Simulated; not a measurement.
# F: single points about a listed cell

A set of self-consistent runs on F under random distortions, swapped elements, distortions that keep the symmetry, other functionals, to map its energy surface near the listed cell.

Program: an electronic-structure code. Level of theory: DFT PBE, scalar-relativistic, plane waves, PAW. These are calculated values, not measurements.

1 further run of the same task is left out (set aside as unsound or not needed).

## 1. The structure to begin with

The structure is monoclinic, space group C2/m (No. 12). Conventional cell: a = 5.500 Å, b = 3.280 Å, c = 7.284 Å, α = 90.00°, β = 102.17°, γ = 90.00°. Around F (site symmetry m) lie 1 F at 1.44 Å. F (site symmetry m) has 1 F at 1.45 Å as nearest neighbours.

Structure file:

```xyz
4
Lattice="2.7500 -1.6400 0.0000 2.7500 1.6400 0.0000 -1.5360 0.0000 7.1200" Properties=species:S:1:pos:R:3 pbc="T T T"
F     0.1242    0.0000    0.7092
F     3.8398    0.0000    6.4109
F     1.8559    0.0000    4.2720
F     2.1081    0.0000    2.8480
```

The structure comes from the Crystallography Open Database.

## 2. A change within the space group

The change: strain xx, yy, zz, yz, xz, xy = -3.1, +0.3, -7.4, +0.0, +1.9, +0.0 %; atoms moved by 0.06 Å root mean square, at most 0.08 Å.

File input.yaml:

```yaml
crystal:
  lattice:
    - [2.66486, -1.6447724, 0.05335]
    - [2.66486, 1.6447724, 0.05335]
    - [-1.3503267424, 0.0, 6.5631263254]
  atoms:
    - { symbol: F, position: [0.0618583039, 0.0618583039, 0.1078026948] }
    - { symbol: F, position: [0.9381416961, 0.9381416961, 0.8921973052] }
    - { symbol: F, position: [0.4986076857, 0.4986076857, 0.5978697399] }
    - { symbol: F, position: [0.5013923143, 0.5013923143, 0.4021302601] }
basis:
  ecutwfc: 420
kpoints:
  mp_grid: { grid: [10, 10, 4] }
hamiltonian:
  xc: pbe
scf:
  occupations: { method: gaussian, width: 0.02 }
output:
  forces: true
  stress: true
  eigenvalues: true
```

Output (excerpt; [...] marks lines left out):

```text
Warning: RAYON_NUM_THREADS=1 ignored (pool sized by the plan → 1); use --threads N
[...]
Pseudopotentials: kind: paw
Pseudopotential: F, paw, valence charge 7, recommended cutoff 420 eV (normal), F.paw
Functional definition: PBE
[...]
Crystal: 4 atoms, lattice volume = 57.771 Å³
Basis set: ecut = 420 eV, 1129 PW (Γ), exchange–correlation on 48×48×90 points (8 copies of the dense FFT grid, shifted against one another)
Bands: 18, of which v1, the nominal top of the filled ones, is band 14 counted from 1 (13 counted from 0)
Symmetry: 4 space group operations
Space group: C2/m (ITA 12), of the structure as read, at distance tolerance 3.9e-5 Å
k-points: 117 of 400
[...]
SCF iter   1: F=—  HF=-3222.090972 eV  |F-HF|=—  |Δ(HF+E_count)|=         —  Δρ=5.26e-3  dr2=1.14e-2  ethr=1.77e-3  ⟨swp⟩=6.0  Hψ=9540  notcnv=0
[...]
SCF iter   6: F=-3222.089524 eV  HF=-3222.089524 eV  |F-HF|=4.60e-8  |Δ(HF+E_count)|=   1.40e-6  Δρ=9.90e-6  dr2=1.51e-8  ethr=3.57e-10  ⟨swp⟩=5.0  Hψ=9332  notcnv=0
[...]
SCF converged after 6 iterations
Free energy (F): -3222.089524 eV
[...]
E sigma→0 (E₀):  -3222.089524 eV
Fermi energy:    -1.551908 eV
[...]
--- Forces (eV/Å), atoms counted from 1 ---
  atom   1  F     -0.36877548    -0.00000000    -1.55789508
  atom   2  F      0.36877548     0.00000000     1.55789508
  atom   3  F     -1.00961192     0.00000000     4.63859770
  atom   4  F      1.00961192    -0.00000000    -4.63859770
[...]
--- Stress (GPa, compression-positive) ---
        1.888905       0.000000      -5.498777
        0.000000       1.662147       0.000000
       -5.498802       0.000000      13.323422
  P = ⅓ Tr σ = 5.6248 GPa (56.248 kbar)
--- Band table (eV; the first three rows and the last of 117) ---
  k-point 0: bands = ["-29.5295", "-26.9375", "-21.8322", "-20.9362", "-10.0650", "-8.5147", "-7.0490", "-6.9678", "-5.7210", "-5.6544", "-3.1775", "-3.0973", "-2.7187", "-2.6185", "-0.4853", "2.2875", "6.5231", "8.6069"]
[...]
```

It took 4.9 s on 1 thread of an Arm CPU, shared host; peak memory 0.33 GiB.

## 3. Another functional, on a distorted cell: PBEsol

What differs from the listed cell: strain xx, yy, zz, yz, xz, xy = +4.4, +4.4, +4.4, +0.0, +0.0, +0.0 %.

File input.yaml:

```yaml
crystal:
  lattice:
    - [2.8710825, -1.7122092, 0.0]
    - [2.8710825, 1.7122092, 0.0]
    - [-1.6036405203, 0.0, 7.4335144806]
  atoms:
    - { symbol: F, position: [0.0504, 0.0504, 0.0996] }
    - { symbol: F, position: [0.9496, 0.9496, 0.9004] }
    - { symbol: F, position: [0.505, 0.505, 0.6] }
    - { symbol: F, position: [0.495, 0.495, 0.4] }
basis:
  ecutwfc: 420
kpoints:
  mp_grid: { grid: [10, 10, 4] }
hamiltonian:
  xc: pbesol
scf:
  occupations: { method: gaussian, width: 0.02 }
output:
  forces: true
  stress: true
  eigenvalues: true
```

Output (excerpt; [...] marks lines left out):

```text
Warning: RAYON_NUM_THREADS=1 ignored (pool sized by the plan → 1); use --threads N
[...]
Pseudopotentials: kind: paw
Pseudopotential: F, paw, valence charge 7, recommended cutoff 420 eV (normal), F.paw
Functional definition: PBEsol
[...]
Crystal: 4 atoms, lattice volume = 73.085 Å³
Basis set: ecut = 420 eV, 1435 PW (Γ), exchange–correlation on 48×48×108 points (8 copies of the dense FFT grid, shifted against one another)
Bands: 18, of which v1, the nominal top of the filled ones, is band 14 counted from 1 (13 counted from 0)
Symmetry: 4 space group operations
Space group: C2/m (ITA 12), of the structure as read, at distance tolerance 4.2e-5 Å
k-points: 117 of 400
[...]
SCF iter   1: F=—  HF=-3190.295998 eV  |F-HF|=—  |Δ(HF+E_count)|=         —  Δρ=8.83e-3  dr2=2.79e-2  ethr=1.77e-3  ⟨swp⟩=4.4  Hψ=8670  notcnv=0
[...]
SCF iter   6: F=-3190.289166 eV  HF=-3190.289166 eV  |F-HF|=9.73e-11  |Δ(HF+E_count)|=   3.27e-7  Δρ=1.17e-6  dr2=5.33e-10  ethr=1.43e-10  ⟨swp⟩=2.0  Hψ=6952  notcnv=0
[...]
SCF converged after 6 iterations
Free energy (F): -3190.289166 eV
[...]
E sigma→0 (E₀):  -3190.289166 eV
Fermi energy:    -3.694887 eV
[...]
--- Forces (eV/Å), atoms counted from 1 ---
  atom   1  F     -0.47262006     0.00000000    -2.70456917
  atom   2  F      0.47262006    -0.00000000     2.70456917
  atom   3  F      0.50593897     0.00000000    -2.80451049
  atom   4  F     -0.50593897    -0.00000000     2.80451049
[...]
--- Stress (GPa, compression-positive) ---
       -0.470144       0.000000       0.079373
        0.000000       0.040240       0.000000
        0.079373       0.000000     -18.477065
  P = ⅓ Tr σ = -6.3023 GPa (-63.023 kbar)
--- Band table (eV; the first three rows and the last of 117) ---
  k-point 0: bands = ["-28.1079", "-27.9840", "-23.3799", "-23.1543", "-10.5398", "-9.9054", "-7.3038", "-7.2292", "-7.1615", "-7.1505", "-4.7978", "-4.7414", "-4.6555", "-4.5958", "-2.7939", "-1.9527", "4.5301", "6.6459"]
[...]
```

Run time: 5.5 s. Hardware: 1 thread of an Arm CPU, shared host; peak memory 0.37 GiB.

## 4. A change within the space group

The change: strain xx, yy, zz, yz, xz, xy = -1.1, -0.2, +0.9, +0.0, +0.7, +0.0 %; atoms moved by 0.15 Å root mean square, at most 0.19 Å.

File input.yaml:

```yaml
crystal:
  lattice:
    - [2.7208775, -1.6371956, 0.017875]
    - [2.7208775, 1.6371956, 0.017875]
    - [-1.4734635241, 0.0, 7.173048112]
  atoms:
    - { symbol: F, position: [0.0566741939, 0.0566741939, 0.1137274463] }
    - { symbol: F, position: [0.9433258061, 0.9433258061, 0.8862725537] }
    - { symbol: F, position: [0.4745907182, 0.4745907182, 0.6074290683] }
    - { symbol: F, position: [0.5254092818, 0.5254092818, 0.3925709317] }
basis:
  ecutwfc: 420
kpoints:
  mp_grid: { grid: [10, 10, 4] }
hamiltonian:
  xc: pbe
scf:
  occupations: { method: gaussian, width: 0.02 }
output:
  forces: true
  stress: true
  eigenvalues: true
```

Output (excerpt; [...] marks lines left out):

```text
Warning: RAYON_NUM_THREADS=1 ignored (pool sized by the plan → 1); use --threads N
[...]
Pseudopotentials: kind: paw
Pseudopotential: F, paw, valence charge 7, recommended cutoff 420 eV (normal), F.paw
Functional definition: PBE
[...]
Crystal: 4 atoms, lattice volume = 63.992 Å³
Basis set: ecut = 420 eV, 1269 PW (Γ), exchange–correlation on 48×48×100 points (8 copies of the dense FFT grid, shifted against one another)
Bands: 18, of which v1, the nominal top of the filled ones, is band 14 counted from 1 (13 counted from 0)
Symmetry: 4 space group operations
Space group: C2/m (ITA 12), of the structure as read, at distance tolerance 4.0e-5 Å
k-points: 117 of 400
[...]
SCF iter   1: F=—  HF=-3221.243584 eV  |F-HF|=—  |Δ(HF+E_count)|=         —  Δρ=2.58e-3  dr2=1.02e-3  ethr=1.77e-3  ⟨swp⟩=4.2  Hψ=8590  notcnv=0
[...]
SCF iter   6: F=-3221.247249 eV  HF=-3221.247249 eV  |F-HF|=1.69e-8  |Δ(HF+E_count)|=   9.58e-7  Δρ=9.54e-6  dr2=1.96e-8  ethr=3.57e-10  ⟨swp⟩=5.0  Hψ=9001  notcnv=0
[...]
SCF converged after 6 iterations
Free energy (F): -3221.247249 eV
[...]
E sigma→0 (E₀):  -3221.247249 eV
Fermi energy:    -3.908475 eV
[...]
--- Forces (eV/Å), atoms counted from 1 ---
  atom   1  F     -0.63707917    -0.00000000    -3.58349744
  atom   2  F      0.63707917     0.00000000     3.58349744
  atom   3  F      1.37354188    -0.00000000    -3.28416078
  atom   4  F     -1.37354188     0.00000000     3.28416078
[...]
--- Stress (GPa, compression-positive) ---
       -1.661222       0.000000       2.673496
        0.000000       0.435516       0.000000
        2.673492       0.000000     -28.582794
  P = ⅓ Tr σ = -9.9362 GPa (-99.362 kbar)
--- Band table (eV; the first three rows and the last of 117) ---
  k-point 0: bands = ["-26.5102", "-26.2588", "-23.5874", "-23.1798", "-9.3129", "-8.3957", "-6.1681", "-5.9552", "-5.8966", "-5.8288", "-4.6249", "-4.4926", "-4.3541", "-4.2044", "-3.6126", "-2.5985", "5.6956", "8.0346"]
[...]
```

It took 5.4 s on 1 thread of an Arm CPU, shared host; peak memory 0.37 GiB.

## 5. A random distortion, cell strained

What differs from the listed cell: strain xx, yy, zz, yz, xz, xy = +5.5, +2.2, +2.8, -1.0, +0.3, -0.9 %; atoms moved by 0.25 Å root mean square, at most 0.32 Å.

File input.yaml:

```yaml
crystal:
  lattice:
    - [2.9166826, -1.7011608, 0.0259531]
    - [2.8876874, 1.6525408, -0.0069781]
    - [-1.5964487244, -0.0579066724, 7.3156477299]
  atoms:
    - { symbol: F, position: [0.1167447239, -0.0568772273, 0.1110423836] }
    - { symbol: F, position: [0.901761183, 0.9742185, 0.8715812607] }
    - { symbol: F, position: [0.4585370243, 0.5467931219, 0.6222836453] }
    - { symbol: F, position: [0.5229584948, 0.5358670313, 0.3950913059] }
basis:
  ecutwfc: 420
kpoints:
  mp_grid: { grid: [10, 10, 4] }
hamiltonian:
  xc: pbe
scf:
  occupations: { method: gaussian, width: 0.02 }
output:
  forces: true
  stress: true
  eigenvalues: true
  populations: true
```

Output (excerpt; [...] marks lines left out):

```text
Warning: RAYON_NUM_THREADS=1 ignored (pool sized by the plan → 1); use --threads N
[...]
Pseudopotentials: kind: paw
Pseudopotential: F, paw, valence charge 7, recommended cutoff 420 eV (normal), F.paw
Functional definition: PBE
[...]
Crystal: 4 atoms, lattice volume = 71.242 Å³
Basis set: ecut = 420 eV, 1407 PW (Γ), exchange–correlation on 48×48×108 points (8 copies of the dense FFT grid, shifted against one another)
Bands: 18, of which v1, the nominal top of the filled ones, is band 14 counted from 1 (13 counted from 0)
Symmetry: 1 space group operations
Space group: P1 (ITA 1), of the structure as read, at distance tolerance 4.1e-5 Å
k-points: 204 of 400 (time reversal used)
[...]
SCF iter   1: F=—  HF=-3220.345027 eV  |F-HF|=—  |Δ(HF+E_count)|=         —  Δρ=8.00e-3  dr2=2.99e-2  ethr=1.77e-3  ⟨swp⟩=4.2  Hψ=14996  notcnv=0
[...]
Free energy (F): -3220.345169 eV
[...]
E sigma→0 (E₀):  -3220.345169 eV
Fermi energy:    -5.062319 eV
[...]
--- Forces (eV/Å), atoms counted from 1 ---
  atom   1  F     -0.34920615     0.86529368    -3.21549342
  atom   2  F      0.36435643    -0.94180148     3.25093855
  atom   3  F      1.07238224    -0.09047255    -3.25130714
  atom   4  F     -1.08752571     0.16695822     3.21596510
[...]
--- Stress (GPa, compression-positive) ---
       -1.421825       0.524280       3.397274
        0.524283      -1.742750       2.942877
        3.397298       2.942917     -28.580275
  P = ⅓ Tr σ = -10.5816 GPa (-105.816 kbar)
--- Band table (eV; the first three rows and the last of 204) ---
  k-point 0: bands = ["-26.6775", "-26.1105", "-24.5452", "-24.1507", "-9.4534", "-8.5024", "-6.7059", "-6.5778", "-6.2633", "-6.2106", "-5.5357", "-5.3763", "-5.2056", "-5.1323", "-4.9924", "-4.0385", "4.7489", "7.1720"]
[...]
--- Löwdin populations: 4 sites ---
  site symbol       q [e]
     0      F      7.0086
     1      F      6.9988
     2      F      6.9841
     3      F      6.9932
  spilling = 0.000548 (of n_electrons = 28.000000)
```

Wall time 27 s (1 thread of an Arm CPU, shared host); peak memory 0.49 GiB.

Site by site:

| atom | Löwdin electrons |
| --- | --- |
| F1 | 7.01 |
| F2 | 7.00 |
| F3 | 6.98 |
| F4 | 6.99 |

(Continued in part 2 of 2.)
